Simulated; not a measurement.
**HC2: one candidate of a structure search**

The task: take a trial cell of HC2 to zero force and stress.

Computed with an electronic-structure code (DFT PBE+D3(BJ), scalar-relativistic, plane waves, PAW, unless a step's input says otherwise).

### Step 1. Starting point

It takes space group Cmcm (No. 63, orthorhombic). Conventional cell: a = 7.578 Å, b = 4.361 Å, c = 4.339 Å, α = 90.00°, β = 90.00°, γ = 90.00°. Around H (site symmetry m2m) lie 10 C at 2.51 to 2.56 Å and 2 H at 2.74 Å. Around C (site symmetry m) lie 5 H at 2.51 to 2.56 Å and 7 C at 2.52 to 2.75 Å.

Structure file:

```
H C
1.0
     3.78876   -2.18036    0.00000
     3.78876    2.18036    0.00000
     0.00000    0.00000    4.33928
H C
2 4
Direct
  0.30844 0.69156 0.25000
  0.69156 0.30844 0.75000
  0.36079 0.97240 0.75000
  0.97240 0.36079 0.25000
  0.02760 0.63921 0.75000
  0.63921 0.02760 0.25000
```

The cell is invented: species swapped into a database cell of MgIn2 (Cmcm, No. 63), with H on the Mg sites and C on the In sites. The dimensions are guesses.

### Step 2. The guess as it stands, on a coarse mesh

input.yaml

```yaml
crystal:
  lattice:
    - [3.78875685, -2.18036244, 0.0]
    - [3.78875685, 2.18036244, 0.0]
    - [0.0, 0.0, 4.33928275]
  atoms:
    - { symbol: H, position: [0.3084408, 0.6915592, 0.25] }
    - { symbol: H, position: [0.6915592, 0.3084408, 0.75] }
    - { symbol: C, position: [0.36078623, 0.97239679, 0.75] }
    - { symbol: C, position: [0.97239679, 0.36078623, 0.25] }
    - { symbol: C, position: [0.02760321, 0.63921377, 0.75] }
    - { symbol: C, position: [0.63921377, 0.02760321, 0.25] }
basis:
  ecutwfc: 420
kpoints:
  mp_grid: { grid: [4, 4, 4] }
hamiltonian:
  xc: pbe
  dispersion: d3bj
scf:
  occupations: { method: gaussian, width: 0.1 }
  lower_state_search: "off"
output:
  forces: true
  stress: true
  eigenvalues: true
```

The run is started by

```
$ dft run input.yaml --threads 1 --pin off --max-ram 2560MiB --backend cpu --events-out ev --progress --plain --runs-dir out
```

Standard output (excerpt; [...] marks lines left out):

```text
Warning: RAYON_NUM_THREADS=1 ignored (pool sized by the plan → 1); use --threads N
[...]
Pseudopotentials: kind: paw
Pseudopotential: H, paw, valence charge 1, recommended cutoff 420 eV (normal), H.paw
Pseudopotential: C, paw, valence charge 4, recommended cutoff 420 eV (normal), C.paw
Functional definition: PBE
[...]
Crystal: 6 atoms, lattice volume = 71.692 Å³
Basis set: ecut = 420 eV, 1397 PW (Γ), exchange–correlation on 60×60×60 points (8 copies of the dense FFT grid, shifted against one another)
Bands: 15, of which v1, the nominal top of the filled ones, is band 9 counted from 1 (8 counted from 0)
Symmetry: 8 space group operations
Space group: Cmcm (ITA 63), of the structure as read, at distance tolerance 4.2e-5 Å
[...]
Fermi energy:    1.244212 eV
[...]
--- Forces (eV/Å), atoms counted from 1 ---
  atom   1  H     -0.00000000     0.06742611     0.00000000
  atom   2  H      0.00000000    -0.06742611     0.00000000
  atom   3  C      0.42941149     0.05567957     0.00000000
  atom   4  C      0.42941149    -0.05567957     0.00000000
  atom   5  C     -0.42941149     0.05567957     0.00000000
  atom   6  C     -0.42941149    -0.05567957     0.00000000
[...]
--- Stress (GPa, compression-positive) ---
      -32.939434       0.000000      -0.000000
        0.000000     -28.481592      -0.000000
       -0.000000      -0.000000     -26.172647
  P = ⅓ Tr σ = -29.1979 GPa (-291.979 kbar)
--- Band table (eV; the first three rows and the last of 21) ---
  k-point 0: bands = ["-10.5664", "-6.7129", "-5.4586", "-4.7664", "-1.8367", "-0.9175", "-0.6953", "-0.0145", "1.4302", "1.5263", "2.1583", "2.5691", "3.2409", "3.2954", "3.3606"]
[...]
```

It took 3 s on 1 thread of Intel Xeon at 2.50GHz (Skylake/Cascade Lake), shared host; peak memory 0.32 GiB.

The probe gives pressure -29.2 GPa, largest force 0.43 eV/Å, gap on this mesh none (metal). A guess like this is first relaxed loosely on the coarse mesh.

### Step 3. Spin check on a coarse mesh

input.yaml

```yaml
crystal:
  lattice:
    - [3.78875685, -2.18036244, 0.0]
    - [3.78875685, 2.18036244, 0.0]
    - [0.0, 0.0, 4.33928275]
  atoms:
    - { symbol: H, position: [0.3084408, 0.6915592, 0.25] }
    - { symbol: H, position: [0.6915592, 0.3084408, 0.75] }
    - { symbol: C, position: [0.36078623, 0.97239679, 0.75], spin: 1.0 }
    - { symbol: C, position: [0.97239679, 0.36078623, 0.25], spin: 1.0 }
    - { symbol: C, position: [0.02760321, 0.63921377, 0.75], spin: 1.0 }
    - { symbol: C, position: [0.63921377, 0.02760321, 0.25], spin: 1.0 }
basis:
  ecutwfc: 420
kpoints:
  mp_grid: { grid: [4, 4, 4] }
hamiltonian:
  xc: pbe
  dispersion: d3bj
scf:
  occupations: { method: gaussian, width: 0.1 }
  lower_state_search: "off"
output:
  forces: true
  stress: true
  eigenvalues: true
  populations: true
magnetization:
  spin_polarized: true
```

The run is started by

```
$ dft run input.yaml --threads 1 --pin off --max-ram 2560MiB --backend cpu --events-out ev --progress --plain --runs-dir out
```

Standard output (excerpt; [...] marks lines left out):

```text
[...]
SCF converged after 25 iterations
Magnetization: 0.4945 μB (9.2472 up, 8.7528 down)
Absolute magnetization: 0.5078 μB (∫|ρ↑−ρ↓|, with the PAW one-centre terms)
Spin contamination: 0.0161 ħ² per cell (⟨S²⟩ above its minimum at these occupations)
[...]
--- Löwdin populations: 6 sites ---
  site symbol       q [e]    m [muB]
     0      H      0.8472     0.1200
     1      H      0.8472     0.1200
     2      C      4.0669     0.0629
     3      C      4.0669     0.0629
     4      C      4.0669     0.0629
     5      C      4.0669     0.0629
  spilling = 0.002104 (of n_electrons = 18.000000)
```

Run time: 18 s. Hardware: 1 thread of Intel Xeon at 2.50GHz (Skylake/Cascade Lake), shared host; peak memory 0.34 GiB.

By site:

```
atom  moment in the atom's sphere (μB)  Löwdin electrons
  H1                              0.11              0.85
  H2                              0.11              0.85
  C3                              0.05              4.07
  C4                              0.05              4.07
  C5                              0.05              4.07
  C6                              0.05              4.07
```

The same cell is solved with trial moments on C. The largest site moment that stays is 0.11 μB and the cell's total 0.49 μB. The workflow keeps spin only above 0.25 μB on a site, so the next run goes without spin, although a moment survived, so a magnetic state may lie a little lower.

[end of part 1 of 4]
